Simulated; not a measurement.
# BFGeH₄O: single points with varied inputs

Aim: run BFGeH₄O under a spread of inputs, and see what each costs and gives.

Program: an electronic-structure code, Gaussian basis. Level of theory: the settings change from run to run. These are calculated values, not measurements.

## (1) The molecule

The structure was relaxed beforehand with PBE0-D4 in a triple-zeta def2 set.

SMILES `O[B](F)[GeH3]`, 8 atoms, charge 0, spin multiplicity 1.

Atoms are counted from 1 here; the program's logs count them from 0.

Bond lengths: O1–B2 1.348 Å, O1–H5 0.959 Å, B2–F3 1.326 Å, B2–Ge4 2.083 Å, Ge4–H6 1.537 Å, Ge4–H7 1.542 Å, Ge4–H8 1.537 Å. Angles: B2–O1–H5 113.9°, O1–B2–F3 116.0°, O1–B2–Ge4 124.8°, F3–B2–Ge4 119.2°, B2–Ge4–H6 111.1°, B2–Ge4–H7 110.5°, B2–Ge4–H8 111.2°, H6–Ge4–H7 107.9°, H6–Ge4–H8 108.1°, H7–Ge4–H8 107.9°.

## (2) r2SCAN0/x2c-TZVPPall

Set apart from the defaults: D4 dispersion.

The input, in.yaml:

```yaml
crystal:
  periodic: [false, false, false]
  atoms:
    - {symbol: O, position_ang: [1.776923, 0.708263, -0.630460]}
    - {symbol: B, position_ang: [1.057573, -0.138147, 0.132930]}
    - {symbol: F, position_ang: [1.755168, -0.962282, 0.903174]}
    - {symbol: Ge, position_ang: [-1.023162, -0.225570, 0.173810]}
    - {symbol: H, position_ang: [1.242803, 1.290053, -1.175228]}
    - {symbol: H, position_ang: [-1.563438, 0.082979, 1.579004]}
    - {symbol: H, position_ang: [-1.625134, 0.805152, -0.802461]}
    - {symbol: H, position_ang: [-1.528534, -1.617548, -0.236569]}
basis:
  gaussian: {orbitals: x2c-TZVPPall}
hamiltonian: {xc: {name: r2SCAN0}, dispersion: d4}
output: {forces: true}
```

The run is started by

```console
$ dft run in.yaml --threads 2 --pin off --events-out ev --progress --plain --max-ram 4352MiB
```

Output, cut to the lines that bear on the results:

```text
Functional definition: r2SCAN0
  name "r2SCAN0"
  cite "Bursch, Neugebauer, Ehlert & Grimme, J. Chem. Phys. 156, 134105 (2022) doi:10.1063/5.0086040"
  cite "Furness, Kaplan, Ning, Perdew & Sun, J. Phys. Chem. Lett. 11, 8208 (2020) doi:10.1021/acs.jpclett.0c02405"
  cite "Furness, Kaplan, Ning, Perdew & Sun, J. Phys. Chem. Lett. 11, 9248 (2020) doi:10.1021/acs.jpclett.0c03077"
  parent r2scan
[...]
1135 factors; their error is unknown
[...]
mean field -62621.40207467 eV, -2301.2940799332 hartree, gradient 1.1e-5 eV, S^2 0.000000; 0 other end points of the search recorded, 0 dependent functions left out
[...]
reference -62621.40208436 eV, -2301.2940802894 hartree; 29, 29 occupied and 168, 168 virtual orbitals, 1135 factors
Total energy: -62621.43760779 eV, -2301.2953857514 hartree
Relativity: scalar
Atom 0 at     1.776923     0.708263    -0.630460 Å, force    -0.332161     0.080050    -0.079939 eV/Å
Atom 1 at     1.057573    -0.138147     0.132930 Å, force     0.087979    -0.040876     0.039420 eV/Å
Atom 2 at     1.755168    -0.962282     0.903174 Å, force    -0.161349     0.175913    -0.164378 eV/Å
Atom 3 at    -1.023162    -0.225570     0.173810 Å, force    -0.061980    -0.004928     0.003338 eV/Å
Atom 4 at     1.242803     1.290053    -1.175228 Å, force     0.205681    -0.220786     0.206347 eV/Å
Atom 5 at    -1.563438     0.082979     1.579004 Å, force     0.086439    -0.055905    -0.240702 eV/Å
Atom 6 at    -1.625134     0.805152    -0.802461 Å, force     0.094973    -0.171910     0.162993 eV/Å
Atom 7 at    -1.528534    -1.617548    -0.236569 Å, force     0.080419     0.238442     0.072922 eV/Å
Dipole moment:    -0.217106     0.261797    -0.244701 e Å
```

Wall time 9.5 s (2 threads of Arm Neoverse V1, shared host); peak memory 0.47 GiB.

Largest force 0.366 eV/Å, dipole 2.01 D.

## (3) LC-wPBE/def2-SVPD

Options: atoms shaken by 0.08 Å, high accuracy, the search for lower states set to light.

The input, in.yaml:

```yaml
crystal:
  periodic: [false, false, false]
  atoms:
    - {symbol: O, position_ang: [1.802389, 0.754400, -0.824297]}
    - {symbol: B, position_ang: [0.988650, -0.197648, -0.027564]}
    - {symbol: F, position_ang: [1.730653, -1.017580, 1.005976]}
    - {symbol: Ge, position_ang: [-1.110570, -0.341764, 0.205767]}
    - {symbol: H, position_ang: [1.185003, 1.218147, -1.192116]}
    - {symbol: H, position_ang: [-1.498334, -0.078414, 1.697092]}
    - {symbol: H, position_ang: [-1.624170, 0.876846, -0.861058]}
    - {symbol: H, position_ang: [-1.590210, -1.568390, -0.304123]}
basis:
  gaussian: {orbitals: def2-SVPD}
hamiltonian: {xc: {name: LC-wPBE}}
accuracy: high
scf: {lower_state_search: light}
output: {forces: true}
```

Same command.

Output, cut to the lines that bear on the results:

```text
Functional definition: LC-wPBE
  name "LC-wPBE"
  cite "Vydrov & Scuseria, J. Chem. Phys. 125, 234109 (2006) doi:10.1063/1.2409292"
  cite "Heyd & Scuseria, J. Chem. Phys. 120, 7274 (2004) doi:10.1063/1.1668634"
  cite "Ernzerhof & Perdew, J. Chem. Phys. 109, 3313 (1998) doi:10.1063/1.476928"
  cite "Perdew, Burke & Ernzerhof, Phys. Rev. Lett. 77, 3865 (1996) doi:10.1103/PhysRevLett.77.3865"
  parent pbe
[...]
2722 factors; integrals over basis functions are off by at most 4.5e-9 eV
792 factors; integrals over basis functions are off by at most 2.1e-9 eV
[...]
mean field -62003.21540681 eV, -2278.5761389115 hartree, gradient 9.6e-9 eV, S^2 0.000000; 0 other end points of the search recorded, 0 dependent functions left out
[...]
reference -62003.21540681 eV, -2278.5761389115 hartree; 29, 29 occupied and 107, 107 virtual orbitals, 2722 factors
Total energy: -62003.21540681 eV, -2278.5761389115 hartree
Atom 0 at     1.802389     0.754400    -0.824297 Å, force     3.047927    -7.895454     6.314267 eV/Å
Atom 1 at     0.988650    -0.197648    -0.027564 Å, force     3.861608     0.270731     1.749639 eV/Å
Atom 2 at     1.730653    -1.017580     1.005976 Å, force    -1.784635     2.309609    -3.276246 eV/Å
Atom 3 at    -1.110570    -0.341764     0.205767 Å, force     1.120351     3.960163    -0.488675 eV/Å
Atom 4 at     1.185003     1.218147    -1.192116 Å, force    -5.781504     5.099484    -4.229948 eV/Å
Atom 5 at    -1.498334    -0.078414     1.697092 Å, force     0.145956    -0.058724    -0.776648 eV/Å
Atom 6 at    -1.624170     0.876846    -0.861058 Å, force     0.329205    -1.417256     1.494140 eV/Å
Atom 7 at    -1.590210    -1.568390    -0.304123 Å, force    -0.938909    -2.268553    -0.786529 eV/Å
Dipole moment:    -0.543088     0.124162    -0.213706 e Å
```

It took 13 s on 2 threads of Arm Neoverse V1, shared host; peak memory 0.6 GiB.

Largest force 10.559 eV/Å, dipole 2.87 D.

## (4) RPBE/aug-cc-pVDZ

Set apart from the defaults: multiplicity 3, restricted open-shell orbitals, D4 dispersion.

The input, in.yaml:

```yaml
crystal:
  periodic: [false, false, false]
  atoms:
    - {symbol: O, position_ang: [1.776923, 0.708263, -0.630460]}
    - {symbol: B, position_ang: [1.057573, -0.138147, 0.132930]}
    - {symbol: F, position_ang: [1.755168, -0.962282, 0.903174]}
    - {symbol: Ge, position_ang: [-1.023162, -0.225570, 0.173810]}
    - {symbol: H, position_ang: [1.242803, 1.290053, -1.175228]}
    - {symbol: H, position_ang: [-1.563438, 0.082979, 1.579004]}
    - {symbol: H, position_ang: [-1.625134, 0.805152, -0.802461]}
    - {symbol: H, position_ang: [-1.528534, -1.617548, -0.236569]}
basis:
  gaussian: {orbitals: aug-cc-pVDZ}
magnetization: {spin_polarized: false, initial_magnetization: 2}
hamiltonian: {xc: {name: RPBE}, dispersion: d4}
```

The command is unchanged.

Output, cut to the lines that bear on the results:

```text
Functional definition: RPBE
  name "RPBE"
  cite "Hammer, Hansen & Nørskov, Phys. Rev. B 59, 7413 (1999) doi:10.1103/PhysRevB.59.7413"
  cite "Perdew, Burke & Ernzerhof, Phys. Rev. Lett. 77, 3865 (1996) doi:10.1103/PhysRevLett.77.3865"
[...]
1255 factors; their error is unknown
[...]
mean field -62017.67255435 eV, -2279.1074292841 hartree, gradient 9.6e-6 eV, S^2 2.000000; 8 other end points of the search recorded, 0 dependent functions left out
reference -62017.67265917 eV, -2279.1074331362 hartree; 30, 28 occupied and 111, 113 virtual orbitals, 1255 factors
Total energy: -62018.12963127 eV, -2279.1242265511 hartree
```

It took 17 s on 2 threads of Arm Neoverse V1, shared host.

## (5) BHLYP/def2-SVPD

Options: multiplicity 3, restricted open-shell orbitals, high accuracy.

Edit in.yaml of step 4 so:

```diff
@@ -12,4 +12,6 @@
 basis:
-  gaussian: {orbitals: aug-cc-pVDZ}
+  gaussian: {orbitals: def2-SVPD}
 magnetization: {spin_polarized: false, initial_magnetization: 2}
-hamiltonian: {xc: {name: RPBE}, dispersion: d4}
+hamiltonian: {xc: {name: BHLYP}}
+accuracy: high
+output: {forces: true}
```

Launched as before.

Output, cut to the lines that bear on the results:

```text
Functional definition: BHLYP
  name "BHLYP"
  cite "Becke, J. Chem. Phys. 98, 1372 (1993) doi:10.1063/1.464304"
  cite "Becke, Phys. Rev. A 38, 3098 (1988) doi:10.1103/PhysRevA.38.3098"
  cite "Lee, Yang & Parr, Phys. Rev. B 37, 785 (1988) doi:10.1103/PhysRevB.37.785"
[...]
2711 factors; integrals over basis functions are off by at most 4.8e-9 eV
[...]
mean field -62006.66634372 eV, -2278.7029585038 hartree, gradient 3.0e-8 eV, S^2 2.000000; 1 other end points of the search recorded, 0 dependent functions left out
[...]
reference -62006.66637395 eV, -2278.7029596146 hartree; 30, 28 occupied and 106, 108 virtual orbitals, 2711 factors
Total energy: -62006.66637395 eV, -2278.7029596146 hartree
Atom 0 at     1.776923     0.708263    -0.630460 Å, force    -0.712346     1.594131    -1.474911 eV/Å
Atom 1 at     1.057573    -0.138147     0.132930 Å, force     1.468709    -0.427858     0.406208 eV/Å
Atom 2 at     1.755168    -0.962282     0.903174 Å, force    -0.514814    -0.903213     0.821701 eV/Å
Atom 3 at    -1.023162    -0.225570     0.173810 Å, force    -1.585225     0.142479    -0.171295 eV/Å
Atom 4 at     1.242803     1.290053    -1.175228 Å, force     0.582976    -0.021010     0.029864 eV/Å
Atom 5 at    -1.563438     0.082979     1.579004 Å, force     0.081606    -0.072598     0.346574 eV/Å
Atom 6 at    -1.625134     0.805152    -0.802461 Å, force     0.579648     0.031464    -0.013878 eV/Å
Atom 7 at    -1.528534    -1.617548    -0.236569 Å, force     0.099447    -0.343395     0.055738 eV/Å
Dipole moment:    -0.627800     0.253286    -0.244269 e Å
```

Wall time 25 s (2 threads of Arm Neoverse V1, shared host); peak memory 0.76 GiB.

Largest force 2.286 eV/Å, dipole 3.46 D.

## (6) r2SCAN0/def2-SVPD

This run has D3(BJ) with three-body dispersion.

Edit in.yaml of step 5 so:

```diff
@@ -13,5 +13,3 @@
   gaussian: {orbitals: def2-SVPD}
-magnetization: {spin_polarized: false, initial_magnetization: 2}
-hamiltonian: {xc: {name: BHLYP}}
-accuracy: high
+hamiltonian: {xc: {name: r2SCAN0}, dispersion: d3bjatm}
 output: {forces: true}
```

Launched as before.

Output, cut to the lines that bear on the results:

```text
Functional definition: r2SCAN0
  name "r2SCAN0"
  cite "Bursch, Neugebauer, Ehlert & Grimme, J. Chem. Phys. 156, 134105 (2022) doi:10.1063/5.0086040"
  cite "Furness, Kaplan, Ning, Perdew & Sun, J. Phys. Chem. Lett. 11, 8208 (2020) doi:10.1021/acs.jpclett.0c02405"
  cite "Furness, Kaplan, Ning, Perdew & Sun, J. Phys. Chem. Lett. 11, 9248 (2020) doi:10.1021/acs.jpclett.0c03077"
  parent r2scan
[...]
1326 factors; integrals over basis functions are off by at most 1.2e-3 eV
[...]
mean field -62011.41388696 eV, -2278.8774274999 hartree, gradient 6.2e-5 eV, S^2 0.000000; 0 other end points of the search recorded, 0 dependent functions left out
[...]
reference -62011.41389865 eV, -2278.8774279295 hartree; 29, 29 occupied and 107, 107 virtual orbitals, 1326 factors
Total energy: -62011.45350776 eV, -2278.8788835373 hartree
Atom 0 at     1.776923     0.708263    -0.630460 Å, force    -0.282619    -0.014918     0.008252 eV/Å
Atom 1 at     1.057573    -0.138147     0.132930 Å, force    -0.012576     0.144736    -0.133027 eV/Å
Atom 2 at     1.755168    -0.962282     0.903174 Å, force     0.033668    -0.035315     0.033420 eV/Å
Atom 3 at    -1.023162    -0.225570     0.173810 Å, force    -0.047920    -0.000815    -0.000435 eV/Å
Atom 4 at     1.242803     1.290053    -1.175228 Å, force     0.155277    -0.096941     0.091599 eV/Å
Atom 5 at    -1.563438     0.082979     1.579004 Å, force     0.051618    -0.029530    -0.121603 eV/Å
Atom 6 at    -1.625134     0.805152    -0.802461 Å, force     0.053983    -0.087887     0.083649 eV/Å
Atom 7 at    -1.528534    -1.617548    -0.236569 Å, force     0.048570     0.120669     0.038145 eV/Å
Dipole moment:    -0.248305     0.262169    -0.245642 e Å
```

Wall time 7.5 s (2 threads of Arm Neoverse V1, shared host).

Largest force 0.283 eV/Å, dipole 2.10 D.

[end of part 1 of 2]
